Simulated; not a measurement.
**WNH+ (quartet): trial inputs and their diagnosis**

2 inputs are run for WNH+ (quartet) as typed; the log has to tell whether the result can be used and what must change.

Method: the settings change from run to run; program: unnamed code, Gaussian basis.

22 further runs of the same task are left out: 1 for a known fault of the program, 8 that didn't finish, 13 set aside as unsound or not needed. Runs told in other sessions of the task aren't counted.

### 1 What is computed

The geometry is a PBE0/def2-TZVP stationary point (not a proven minimum) of the parent state, kept for this charge and spin. No spin-orbit coupling is included. Elements past krypton take def2 core potentials.

3 atoms, charge 1, spin multiplicity 4.

Atoms are counted from 1 here; the program's logs count them from 0.

Bond lengths: W1–N2 1.692 Å, N2–H3 1.008 Å. Angles: W1–N2–H3 180.0°.

### 2 Attempt 1

File in.yaml:

```yaml
crystal:
  periodic: [false, false, false]
  atoms:
    - {symbol: W, position_ang: [0.000000, 0.000000, -1.464300]}
    - {symbol: N, position_ang: [0.000000, 0.000000, 0.228100]}
    - {symbol: H, position_ang: [0.000000, 0.000000, 1.236200]}
basis:
  gaussian: {orbitals: def2-SVP}
total_charge: 1
magnetization: {spin_polarized: false, initial_magnetization: 3}
correlation: {method: sc_nevpt2, electrons: valence, active_space: {window: {electrons: 5, orbitals: 5}, states: [{multiplicity: 4, weights: [-1, 1]}]}}
scf: {omitted_lower_state_checks: [cluster_reference]}
```

The run is started by

```
$ dft run in.yaml --threads 1 --pin off --events-out ev --progress --plain --max-ram 2393MiB
```

Output:

```text
Error: set 0 asks for 2 states and needs as many positive weights; it has [-1.0, 1.0]
```

Wall time 0.03 s (1 thread of Arm Neoverse V1, shared host).

What is wrong: The run was refused. The list of states asked for (weights, spin or count) can't be met. Fix: mend what the message names.

### 3 Attempt 2

File in.yaml:

```yaml
crystal:
  periodic: [false, false, false]
  atoms:
    - {symbol: W, position_ang: [0.000000, 0.000000, -1.464300]}
    - {symbol: N, position_ang: [0.000000, 0.000000, 0.228100]}
    - {symbol: H, position_ang: [0.000000, 0.000000, 1.236200]}
basis:
  gaussian: {orbitals: def2-SVP}
total_charge: 1
magnetization: {spin_polarized: false, initial_magnetization: 3}
correlation: {method: fic_mrcisd_q, electrons: valence, active_space: {window: {electrons: 2, orbitals: 200}}}
```

The command is unchanged.

Output:

```text
Functional definition: HF
  name "HF"
  cite "Fock, Z. Phys. 61, 126 (1930) doi:10.1007/BF01340294"
  parent pbe
  exchange = exact_x
  correlation = 0
512 factors; integrals over basis functions are off by at most 9.5e-4 eV
mean field evaluation 1: about -3283.7802 eV, gradient 6.9e1 eV
mean field evaluation 2: about -3283.7877 eV, gradient 6.9e1 eV
mean field evaluation 4: about -3294.2666 eV, gradient 6.4e0 eV
mean field evaluation 8: about -3294.4221 eV, gradient 2.4e-1 eV
mean field evaluation 16: about -3290.8495 eV, gradient 2.2e-1 eV
mean field evaluation 32: about -3290.8520 eV, gradient 4.4e-2 eV
mean field evaluation 64: about -3294.4137 eV, gradient 2.4e-1 eV
mean field -3294.42246096 eV, -121.0677924005 hartree, gradient 3.4e-6 eV, S^2 3.750000; 3 other end points of the search recorded, 0 dependent functions left out
reference -3294.42246096 eV, -121.0677924005 hartree; 12, 9 occupied and 39, 42 virtual orbitals, 512 factors
Error: 2 electrons in 200 orbitals form no window around the highest filled level of the reference
```

Run time: 0.99 s. Hardware: 1 thread of Arm Neoverse V1, shared host.

Diagnosis: The run stopped with an error. The active window can't be built from these electrons and orbitals. Cure: choose counts that fit the spin, the electrons and the basis.

### 4 How the runs ended

| attempt | level | ended | cause | time |
| --- | --- | --- | --- | --- |
| 1 | NEVPT2(5,5)/def2-SVP | refused | the list of states asked for (weights, spin or count) can't be met | 0.03 s |
| 2 | MRCISD+Q(2,200)/def2-SVP | stopped by an error | the active window can't be built from these electrons and orbitals | 0.99 s |

1 refused, 1 stopped by an error.
